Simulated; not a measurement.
# NaWO3: an energy map of one atom

The task, for NaWO3: map the energy of atom 3 (O) over a plane.

Computed with an electronic-structure code (DFT r2SCAN, scalar-relativistic, plane waves, PAW, unless a step's input says otherwise).

### 1 Starting point

It takes space group Pm-3m (No. 221, cubic). Conventional cell: a = 3.850 Å, b = 3.850 Å, c = 3.850 Å, α = 90.00°, β = 90.00°, γ = 90.00°. Na (site symmetry m-3m) has 12 O at 2.72 Å in its first shell of neighbours. W (site symmetry m-3m) is surrounded by 6 O at 1.93 Å. O (site symmetry 4/mmm) has 2 W at 1.93 Å and 4 Na at 2.72 Å in its first shell of neighbours.

As a file:

```
Na W O
1.0
     3.85000    0.00000    0.00000
     0.00000    3.85000    0.00000
     0.00000    0.00000    3.85000
Na W O
1 1 3
Direct
  0.00000 0.00000 0.00000
  0.50000 0.50000 0.50000
  0.50000 0.50000 0.00000
  0.00000 0.50000 0.50000
  0.50000 0.00000 0.50000
```

No relaxation comes first: the listed cell is the starting point.

### 2 The undisturbed cell

The input, input.yaml:

```yaml
crystal:
  lattice:
    - [3.85, 0.0, 0.0]
    - [0.0, 3.85, 0.0]
    - [0.0, 0.0, 3.85]
  atoms:
    - { symbol: Na, position: [0.0, 0.0, 0.0] }
    - { symbol: W, position: [0.5, 0.5, 0.5] }
    - { symbol: O, position: [0.5, 0.5, 0.0] }
    - { symbol: O, position: [0.0, 0.5, 0.5] }
    - { symbol: O, position: [0.5, 0.0, 0.5] }
basis:
  ecutwfc: 500
kpoints:
  mp_grid: { grid: [12, 12, 12] }
hamiltonian:
  xc: r2scan
scf:
  occupations: { method: gaussian, width: 0.15 }
output:
  forces: true
  stress: true
  eigenvalues: true
```

Launch:

```
> dft run input.yaml --threads 1 --pin off --max-ram 2560MiB --backend cpu --events-out ev --progress --plain --runs-dir out
```

The log of the run, shortened:

```text
Warning: RAYON_NUM_THREADS=1 ignored (pool sized by the plan → 1); use --threads N
[...]
Pseudopotentials: kind: paw
Pseudopotential: Na, paw, valence charge 9, recommended cutoff 500 eV (meta_gga), Na.paw
Pseudopotential: W, paw, valence charge 14, recommended cutoff 500 eV (meta_gga), W.paw
Pseudopotential: O, paw, valence charge 6, recommended cutoff 500 eV (meta_gga), O.paw
Functional definition: r2SCAN
[...]
Crystal: 5 atoms, lattice volume = 57.067 Å³
Basis set: ecut = 500 eV, 1419 PW (Γ), exchange–correlation on 120×120×120 points (64 copies of the dense FFT grid, shifted against one another)
Bands: 26, of which v1, the nominal top of the filled ones, is band 21 counted from 1 (20 counted from 0)
Symmetry: 48 space group operations
Space group: Pm-3m (ITA 221), of the structure as read, at distance tolerance 3.9e-5 Å
k-points: 84 of 1728
[...]
SCF iter   1: F=—  HF=-13595.214479 eV  |F-HF|=—  |Δ(HF+E_count)|=         —  Δρ=8.83e-3  dr2=3.60e-2  dr2_τ=2.87e-1  ethr=1.77e-3  ⟨swp⟩=5.2  Hψ=9770  notcnv=0
[...]
SCF iter   8: F=-13595.310900 eV  HF=-13595.310900 eV  |F-HF|=1.55e-9  |Δ(HF+E_count)|=   2.64e-8  Δρ=3.17e-6  dr2=9.11e-9  dr2_τ=2.53e-10  ethr=2.44e-10  ⟨swp⟩=8.1  Hψ=8339  notcnv=0
[...]
SCF converged after 8 iterations
Free energy (F): -13595.310900 eV
[...]
E sigma→0 (E₀):  -13595.306533 eV
Entropy (-TS):   -0.008734 eV (-1.747 meV/atom)
Fermi energy:    11.599504 eV
[...]
--- Forces (eV/Å), atoms counted from 1 ---
  atom   1  Na    -0.00000000    -0.00000000     0.00000000
  atom   2  W      0.00000000     0.00000000     0.00000000
  atom   3  O      0.00000000    -0.00000000     0.00000000
  atom   4  O      0.00000000    -0.00000000    -0.00000000
  atom   5  O      0.00000000    -0.00000000     0.00000000
[...]
--- Stress (GPa, compression-positive) ---
        4.817340       0.000000       0.000000
        0.000000       4.817340       0.000000
        0.000000       0.000000       4.817340
  P = ⅓ Tr σ = 4.8173 GPa (48.173 kbar)
--- Band table (eV; the first three rows and the last of 84) ---
  k-point 0: bands = ["-66.7609", "-43.7699", "-30.3996", "-30.3996", "-30.3996", "-14.1845", "-14.1845", "-14.1845", "-11.0018", "-10.1174", "-10.1174", "5.1167", "5.1167", "5.1167", "6.9586", "6.9586", "6.9586", "7.3181", "7.3181", "7.3181", "10.0116", "10.0116", "10.0116", "14.1917", [...]
[...]
```

Run time: 15 s. Hardware: 1 thread of Oxide Virtual Turin-like (Zen 5), shared host; peak memory 0.56 GiB.

The reference gives a free energy of -13595.3109 eV, pressure 4.82 GPa, largest force 0.000 eV/Å and gap on the mesh none (metal).

### 3 Next: an energy map of one atom

Atom 3 (O) is moved by p along (1.000, 0.000, 0.000) and q along (0.000, 0.000, 1.000) (Å), all else fixed; its images in the other cells move with it. Points alike by symmetry are run once.

### 4 Point p = -0.450, q = -0.450

Edit input.yaml of step 2 so:

```diff
@@ -8,3 +8,3 @@
     - { symbol: W, position: [0.5, 0.5, 0.5] }
-    - { symbol: O, position: [0.5, 0.5, 0.0] }
+    - { symbol: O, position: [0.3831168831, 0.5, -0.1168831169] }
     - { symbol: O, position: [0.0, 0.5, 0.5] }
```

Launch:

```
> dft run input.yaml --threads 1 --pin off --max-ram 2560MiB --backend cpu --events-out ev --progress --plain --runs-dir out
```

The log of the run, shortened:

```text
Warning: RAYON_NUM_THREADS=1 ignored (pool sized by the plan → 1); use --threads N
[...]
Pseudopotentials: kind: paw
Pseudopotential: Na, paw, valence charge 9, recommended cutoff 500 eV (meta_gga), Na.paw
Pseudopotential: W, paw, valence charge 14, recommended cutoff 500 eV (meta_gga), W.paw
Pseudopotential: O, paw, valence charge 6, recommended cutoff 500 eV (meta_gga), O.paw
Functional definition: r2SCAN
[...]
Crystal: 5 atoms, lattice volume = 57.067 Å³
Basis set: ecut = 500 eV, 1419 PW (Γ), exchange–correlation on 120×120×120 points (64 copies of the dense FFT grid, shifted against one another)
Bands: 26, of which v1, the nominal top of the filled ones, is band 21 counted from 1 (20 counted from 0)
Symmetry: 2 space group operations
Space group: Pm (ITA 6), of the structure as read, at distance tolerance 3.9e-5 Å
k-points: 518 of 1728 (time reversal used)
[...]
SCF iter   7: F=-13591.470829 eV  HF=-13591.470829 eV  |F-HF|=9.64e-9  |Δ(HF+E_count)|=   1.47e-8  Δρ=1.13e-5  dr2=5.17e-8  dr2_τ=7.32e-9  ethr=2.44e-10  ⟨swp⟩=8.5  Hψ=63114  notcnv=0
[...]
SCF converged after 7 iterations
Free energy (F): -13591.470829 eV
[...]
E sigma→0 (E₀):  -13591.462866 eV
Entropy (-TS):   -0.015927 eV (-3.185 meV/atom)
Fermi energy:    12.678975 eV
[...]
--- Forces (eV/Å), atoms counted from 1 ---
  atom   1  Na     0.11341613     0.00000000    -0.05228487
  atom   2  W      4.65943108     0.00000000   -14.68283485
  atom   3  O     -1.55587657     0.00000000    19.54075109
  atom   4  O     -3.79858448     0.00000000    -3.25355278
  atom   5  O      0.58172525     0.00000000    -1.55218352
[...]
--- Stress (GPa, compression-positive) ---
       24.697565       0.000000     -11.367917
        0.000000      16.906588       0.000000
      -11.367920       0.000000      70.669873
  P = ⅓ Tr σ = 37.4247 GPa (374.247 kbar)
--- Band table (eV; the first three rows and the last of 518) ---
[... band rows left out ...]
[...]
```

Run time: 2.3 min. Hardware: 1 thread of Oxide Virtual Turin-like (Zen 5), shared host; peak memory 1.2 GiB.

### 5 Point p = -0.450, q = 0.000

Edit input.yaml of step 4 so:

```diff
@@ -8,3 +8,3 @@
     - { symbol: W, position: [0.5, 0.5, 0.5] }
-    - { symbol: O, position: [0.3831168831, 0.5, -0.1168831169] }
+    - { symbol: O, position: [0.3831168831, 0.5, 0.0] }
     - { symbol: O, position: [0.0, 0.5, 0.5] }
```

Launch:

```
> dft run input.yaml --threads 1 --pin off --max-ram 2560MiB --backend cpu --events-out ev --progress --plain --runs-dir out
```

The log of the run, shortened:

```text
[...]
SCF converged after 6 iterations
Free energy (F): -13594.653313 eV
[...]
E sigma→0 (E₀):  -13594.645568 eV
Entropy (-TS):   -0.015490 eV (-3.098 meV/atom)
Fermi energy:    11.587721 eV
[...]
--- Forces (eV/Å), atoms counted from 1 ---
  atom   1  Na     0.10642177     0.00000000     0.00000000
  atom   2  W     -0.40760323     0.00000000     0.00000000
  atom   3  O      2.24760579     0.00000000     0.00000000
  atom   4  O     -2.42561119     0.00000000     0.00000000
  atom   5  O      0.47917210     0.00000000     0.00000000
[...]
--- Stress (GPa, compression-positive) ---
        3.018258       0.000000       0.000000
        0.000000       4.731273       0.000000
        0.000000       0.000000       1.338319
  P = ⅓ Tr σ = 3.0293 GPa (30.293 kbar)
--- Band table (eV; the first three rows and the last of 343) ---
  k-point 0: bands = ["-66.8735", "-43.5868", "-30.5481", "-30.4608", "-30.4479", "-14.0162", "-14.0136", "-13.9936", "-11.0277", "-10.2006", "-9.6278", "4.4767", "5.0551", "5.1132", "6.6218", "6.7109", "7.0078", "7.1044", "7.2109", "7.2699", "10.0017", "10.1326", "11.9733", "13.8504", [...]
[...]
```

It took 84 s on 1 thread of Oxide Virtual Turin-like (Zen 5), shared host; peak memory 0.92 GiB.

### 6 Point p = 0.000, q = -0.450

Edit input.yaml of step 5 so:

```diff
@@ -8,3 +8,3 @@
     - { symbol: W, position: [0.5, 0.5, 0.5] }
-    - { symbol: O, position: [0.3831168831, 0.5, 0.0] }
+    - { symbol: O, position: [0.5, 0.5, -0.1168831169] }
     - { symbol: O, position: [0.0, 0.5, 0.5] }
```

Launch:

```
> dft run input.yaml --threads 1 --pin off --max-ram 2560MiB --backend cpu --events-out ev --progress --plain --runs-dir out
```

The log of the run, shortened:

```text
Warning: RAYON_NUM_THREADS=1 ignored (pool sized by the plan → 1); use --threads N
[...]
Pseudopotentials: kind: paw
Pseudopotential: Na, paw, valence charge 9, recommended cutoff 500 eV (meta_gga), Na.paw
Pseudopotential: W, paw, valence charge 14, recommended cutoff 500 eV (meta_gga), W.paw
Pseudopotential: O, paw, valence charge 6, recommended cutoff 500 eV (meta_gga), O.paw
Functional definition: r2SCAN
[...]
Crystal: 5 atoms, lattice volume = 57.067 Å³
Basis set: ecut = 500 eV, 1419 PW (Γ), exchange–correlation on 120×120×120 points (64 copies of the dense FFT grid, shifted against one another)
Bands: 26, of which v1, the nominal top of the filled ones, is band 21 counted from 1 (20 counted from 0)
Symmetry: 8 space group operations
Space group: P4mm (ITA 99), of the structure as read, at distance tolerance 3.9e-5 Å
k-points: 196 of 1728 (time reversal used)
[...]
SCF iter   7: F=-13590.863719 eV  HF=-13590.863719 eV  |F-HF|=4.48e-9  |Δ(HF+E_count)|=   9.58e-8  Δρ=7.59e-6  dr2=2.66e-8  dr2_τ=2.24e-9  ethr=2.44e-10  ⟨swp⟩=8.9  Hψ=22044  notcnv=0
[...]
SCF converged after 7 iterations
Free energy (F): -13590.863719 eV
[...]
E sigma→0 (E₀):  -13590.857246 eV
Entropy (-TS):   -0.012946 eV (-2.589 meV/atom)
Fermi energy:    12.744171 eV
[...]
--- Forces (eV/Å), atoms counted from 1 ---
  atom   1  Na     0.00000000     0.00000000    -0.05795695
  atom   2  W      0.00000000     0.00000000   -24.28318421
  atom   3  O      0.00000000     0.00000000    28.01523071
  atom   4  O      0.00000000     0.00000000    -1.83725707
  atom   5  O      0.00000000     0.00000000    -1.83725707
[...]
--- Stress (GPa, compression-positive) ---
       18.301352       0.000000      -0.000000
        0.000000      18.301352       0.000000
        0.000000       0.000000     108.310729
  P = ⅓ Tr σ = 48.3045 GPa (483.045 kbar)
--- Band table (eV; the first three rows and the last of 196) ---
[... band rows left out ...]
[...]
```

It took 70 s on 1 thread of Oxide Virtual Turin-like (Zen 5), shared host; peak memory 0.71 GiB.

### 7 p = -0.450, q = -0.225

Edit input.yaml of step 6 so:

```diff
@@ -8,3 +8,3 @@
     - { symbol: W, position: [0.5, 0.5, 0.5] }
-    - { symbol: O, position: [0.5, 0.5, -0.1168831169] }
+    - { symbol: O, position: [0.3831168831, 0.5, -0.0584415584] }
     - { symbol: O, position: [0.0, 0.5, 0.5] }
```

Launch:

```
> dft run input.yaml --threads 1 --pin off --max-ram 2560MiB --backend cpu --events-out ev --progress --plain --runs-dir out
```

The log of the run, shortened:

```text
Warning: RAYON_NUM_THREADS=1 ignored (pool sized by the plan → 1); use --threads N
[...]
Pseudopotentials: kind: paw
Pseudopotential: Na, paw, valence charge 9, recommended cutoff 500 eV (meta_gga), Na.paw
Pseudopotential: W, paw, valence charge 14, recommended cutoff 500 eV (meta_gga), W.paw
Pseudopotential: O, paw, valence charge 6, recommended cutoff 500 eV (meta_gga), O.paw
Functional definition: r2SCAN
[...]
Crystal: 5 atoms, lattice volume = 57.067 Å³
Basis set: ecut = 500 eV, 1419 PW (Γ), exchange–correlation on 120×120×120 points (64 copies of the dense FFT grid, shifted against one another)
Bands: 26, of which v1, the nominal top of the filled ones, is band 21 counted from 1 (20 counted from 0)
Symmetry: 2 space group operations
Space group: Pm (ITA 6), of the structure as read, at distance tolerance 3.9e-5 Å
k-points: 518 of 1728 (time reversal used)
[...]
SCF iter   7: F=-13594.071587 eV  HF=-13594.071587 eV  |F-HF|=1.13e-8  |Δ(HF+E_count)|=   1.25e-8  Δρ=6.69e-6  dr2=1.35e-8  dr2_τ=2.83e-9  ethr=2.44e-10  ⟨swp⟩=8.6  Hψ=62205  notcnv=0
[...]
SCF converged after 7 iterations
Free energy (F): -13594.071587 eV
[...]
E sigma→0 (E₀):  -13594.062034 eV
Entropy (-TS):   -0.019106 eV (-3.821 meV/atom)
Fermi energy:    11.882224 eV
[...]
--- Forces (eV/Å), atoms counted from 1 ---
  atom   1  Na     0.11331778     0.00000000    -0.04614693
  atom   2  W      0.50181971     0.00000000    -3.07132640
  atom   3  O      1.66638002     0.00000000     5.77348350
  atom   4  O     -2.78882017     0.00000000    -1.73006529
  atom   5  O      0.50721083     0.00000000    -0.92587259
[...]
--- Stress (GPa, compression-positive) ---
        7.957957       0.000000      -0.426255
        0.000000       7.949053       0.000000
       -0.426253       0.000000      17.040797
  P = ⅓ Tr σ = 10.9826 GPa (109.826 kbar)
--- Band table (eV; the first three rows and the last of 518) ---
[... band rows left out ...]
[...]
```

Wall time 2.8 min (1 thread of Oxide Virtual Turin-like (Zen 5), shared host); peak memory 1.1 GiB.

### 8 p = -0.225, q = -0.450

Edit input.yaml of step 7 so:

```diff
@@ -8,3 +8,3 @@
     - { symbol: W, position: [0.5, 0.5, 0.5] }
-    - { symbol: O, position: [0.3831168831, 0.5, -0.0584415584] }
+    - { symbol: O, position: [0.4415584416, 0.5, -0.1168831169] }
     - { symbol: O, position: [0.0, 0.5, 0.5] }
@@ -23 +23,5 @@
   eigenvalues: true
+  write_density: true
+  write_potential: true
+  elf: true
+  volumetric_format: npy
```

Launch:

```
> dft run input.yaml --threads 1 --pin off --max-ram 2560MiB --backend cpu --events-out ev --progress --plain --runs-dir out
```

The log of the run, shortened:

```text
[...]
SCF converged after 7 iterations
Free energy (F): -13591.050484 eV
[...]
E sigma→0 (E₀):  -13591.041766 eV
Entropy (-TS):   -0.017437 eV (-3.487 meV/atom)
Fermi energy:    12.789691 eV
[...]
--- Forces (eV/Å), atoms counted from 1 ---
  atom   1  Na     0.07823729     0.00000000    -0.06031517
  atom   2  W      2.97471144     0.00000000   -21.29186986
  atom   3  O     -1.63043816     0.00000000    25.37165043
  atom   4  O     -1.74278406     0.00000000    -2.29499635
  atom   5  O      0.32029829     0.00000000    -1.72471838
[...]
--- Stress (GPa, compression-positive) ---
       20.419939       0.000000     -10.122532
        0.000000      18.356652       0.000000
      -10.122534       0.000000      97.130766
  P = ⅓ Tr σ = 45.3025 GPa (453.025 kbar)
--- Band table (eV; the first three rows and the last of 518) ---
  k-point 0: bands = ["-66.1035", "-43.9136", "-31.6040", "-29.6423", "-29.5700", "-14.3486", "-14.3475", "-14.2910", "-10.9869", "-10.0509", "-9.5906", "3.3108", "3.4702", "4.8360", "6.2617", "6.2622", "6.3468", "7.3653", "7.7638", "7.7679", "10.5300", "12.2232", "12.6848", "13.8599", [...]
[...]
```

Run time: 4.7 min. Hardware: 1 thread of Oxide Virtual Turin-like (Zen 5), shared host; peak memory 1.1 GiB.

Density in a lattice plane of the grid's cell (edges 3.85 and 3.85 Å, at 0.500 of the third edge), which holds W and O.

Ten even steps from '0' (0.02 e/Å³) to '9' (7.74 e/Å³):
```
000000024677642100000000
000000125799853100000000
000000125799853100000000
000000023678642100000000
000000012345432100000000
100000001233332100000000
221100001244543210000112
653210012456665421001235
986421123566566532112368
997421124665456642112479
886321123566566532112368
553210012456766421011235
221100001235554210000112
100000000112221100000001
000000000000000000000000
000000000000000000000000
000000000000000000000000
000000000000000000000000
000000001111110000000000
000000012344321000000000
```
Columns run along the first of these edges and rows up along the second, over one cell in 24 and 20 even steps from the bottom left corner. Atoms in the plane (fractional): W at (0.50, 0.50), O at (0.44, 0.88), O at (0.00, 0.50).

ELF in the same plane.

Values, 12 rows by 12 columns:
```
0.02 0.03 0.34 0.79 0.77 0.45 0.55 0.80 0.69 0.25 0.04 0.02
0.17 0.06 0.18 0.71 0.76 0.48 0.57 0.79 0.62 0.17 0.07 0.16
0.63 0.33 0.10 0.37 0.72 0.72 0.67 0.52 0.26 0.09 0.27 0.58
0.81 0.75 0.40 0.12 0.29 0.45 0.48 0.45 0.25 0.11 0.57 0.80
0.62 0.77 0.68 0.13 0.50 0.60 0.36 0.62 0.54 0.15 0.70 0.76
0.19 0.62 0.73 0.19 0.62 0.42 0.00 0.40 0.60 0.19 0.72 0.60
0.59 0.75 0.70 0.17 0.53 0.61 0.42 0.64 0.55 0.17 0.71 0.75
0.80 0.78 0.58 0.13 0.31 0.66 0.79 0.74 0.38 0.15 0.63 0.80
0.69 0.59 0.31 0.08 0.08 0.20 0.36 0.28 0.12 0.12 0.45 0.66
0.34 0.19 0.07 0.07 0.16 0.19 0.16 0.10 0.06 0.06 0.17 0.33
0.06 0.03 0.09 0.39 0.68 0.76 0.71 0.54 0.26 0.06 0.04 0.06
0.01 0.04 0.31 0.75 0.85 0.82 0.82 0.80 0.60 0.17 0.03 0.01
```
Columns run along the first of these edges and rows up along the second, over one cell in 12 and 12 even steps from the bottom left corner. Atoms in the plane (fractional): W at (0.50, 0.50), O at (0.44, 0.88), O at (0.00, 0.50).

Both are smooth fields of the valence electrons: close to the nuclei they are not physical.

The highest ELF values outside the cores: 0.86 in the shell around O, 0.6 Å from O; 0.82 beside O, off the lines to its neighbours, 0.6 Å from O.

### 9 Point p = -0.225, q = 0.000

Edit input.yaml of step 8 so:

```diff
@@ -8,3 +8,3 @@
     - { symbol: W, position: [0.5, 0.5, 0.5] }
-    - { symbol: O, position: [0.4415584416, 0.5, -0.1168831169] }
+    - { symbol: O, position: [0.4415584416, 0.5, 0.0] }
     - { symbol: O, position: [0.0, 0.5, 0.5] }
@@ -23,5 +23 @@
   eigenvalues: true
-  write_density: true
-  write_potential: true
-  elf: true
-  volumetric_format: npy
```

Launch:

```
> dft run input.yaml --threads 1 --pin off --max-ram 2560MiB --backend cpu --events-out ev --progress --plain --runs-dir out
```

The log of the run, shortened:

```text
[...]
SCF converged after 7 iterations
Free energy (F): -13595.114793 eV
[...]
E sigma→0 (E₀):  -13595.108302 eV
Entropy (-TS):   -0.012982 eV (-2.596 meV/atom)
Fermi energy:    11.564799 eV
[...]
--- Forces (eV/Å), atoms counted from 1 ---
  atom   1  Na     0.07001713     0.00000000     0.00000000
  atom   2  W     -0.85938806     0.00000000     0.00000000
  atom   3  O      1.67617729     0.00000000     0.00000000
  atom   4  O     -1.14042254     0.00000000     0.00000000
  atom   5  O      0.25349119     0.00000000     0.00000000
[...]
--- Stress (GPa, compression-positive) ---
        4.011588       0.000000       0.000000
        0.000000       4.620680       0.000000
        0.000000       0.000000       4.612369
  P = ⅓ Tr σ = 4.4149 GPa (44.149 kbar)
--- Band table (eV; the first three rows and the last of 343) ---
  k-point 0: bands = ["-66.7964", "-43.7252", "-30.4395", "-30.4316", "-30.4088", "-14.1435", "-14.1432", "-14.1376", "-11.0006", "-10.1454", "-9.9831", "4.9250", "5.0935", "5.1118", "6.8811", "6.9021", "6.9999", "7.0439", "7.2821", "7.3063", "10.0084", "10.0439", "10.7360", "14.1314", [...]
[...]
```

Wall time 73 s (1 thread of Oxide Virtual Turin-like (Zen 5), shared host); peak memory 0.92 GiB.

### 10 p = 0.000, q = -0.225

Edit input.yaml of step 9 so:

```diff
@@ -8,3 +8,3 @@
     - { symbol: W, position: [0.5, 0.5, 0.5] }
-    - { symbol: O, position: [0.4415584416, 0.5, 0.0] }
+    - { symbol: O, position: [0.5, 0.5, -0.0584415584] }
     - { symbol: O, position: [0.0, 0.5, 0.5] }
```

Launch:

```
> dft run input.yaml --threads 1 --pin off --max-ram 2560MiB --backend cpu --events-out ev --progress --plain --runs-dir out
```

The log of the run, shortened:

```text
[...]
SCF converged after 7 iterations
Free energy (F): -13594.527071 eV
[...]
E sigma→0 (E₀):  -13594.521932 eV
Entropy (-TS):   -0.010277 eV (-2.055 meV/atom)
Fermi energy:    11.895938 eV
[...]
--- Forces (eV/Å), atoms counted from 1 ---
  atom   1  Na     0.00000000     0.00000000    -0.05528042
  atom   2  W      0.00000000     0.00000000    -5.72238112
  atom   3  O      0.00000000     0.00000000     7.91544730
  atom   4  O     -0.00000000     0.00000000    -1.06891555
  atom   5  O      0.00000000     0.00000000    -1.06891555
[...]
--- Stress (GPa, compression-positive) ---
        8.157773       0.000000      -0.000000
        0.000000       8.157773       0.000000
       -0.000000       0.000000      27.974531
  P = ⅓ Tr σ = 14.7634 GPa (147.634 kbar)
--- Band table (eV; the first three rows and the last of 196) ---
  k-point 0: bands = ["-66.5304", "-43.8281", "-30.5581", "-30.1609", "-30.1609", "-14.2476", "-14.2476", "-14.2323", "-10.9867", "-10.2144", "-9.9746", "4.9366", "4.9366", "5.2305", "6.4585", "6.4585", "6.8936", "7.0647", "7.3789", "7.3789", "10.1665", "10.7385", "10.7385", "14.1419", [...]
[...]
```

It took 38 s on 1 thread of Oxide Virtual Turin-like (Zen 5), shared host; peak memory 0.71 GiB.

### 11 The scan collected

Energy above the undisturbed cell in eV/cell; points alike by symmetry are filled in, and a dash was not computed:

```
 p \ q  -0.450  -0.225  0.000  0.225  0.450
-0.450   3.840   1.239  0.658  1.239  3.840
-0.225   4.260       –  0.196      –  4.260
 0.000   4.447   0.784  0.000  0.784  4.447
 0.225   4.260       –  0.196      –  4.260
 0.450   3.840   1.239  0.658  1.239  3.840
```

Pressure in GPa:

```
 p \ q  -0.450  -0.225  0.000  0.225  0.450
-0.450    37.4    11.0    3.0   11.0   37.4
-0.225    45.3       –    4.4      –   45.3
 0.000    48.3    14.8    4.8   14.8   48.3
 0.225    45.3       –    4.4      –   45.3
 0.450    37.4    11.0    3.0   11.0   37.4
```

### 12 Results

```
                         quantity                                      value
                    highest point  4.447 eV/cell at (p, q) = (0.000, -0.450)
lowest point away from the origin           0.196 eV/cell at (-0.225, 0.000)
```

**Reading.** The undisturbed cell is the lowest computed point. Read as harmonic, the points at ±0.225 Å give force constants of 7.75 eV/Å² along p and 30.97 eV/Å² along q: the atom moves more easily along p. Spin-orbit coupling is left out for W. The final runs have no spin polarisation, so a magnetic state may lie lower. Where forces pass 15 eV/Å atoms stand far too close, the PAW spheres overlap strongly and those numbers are rough.
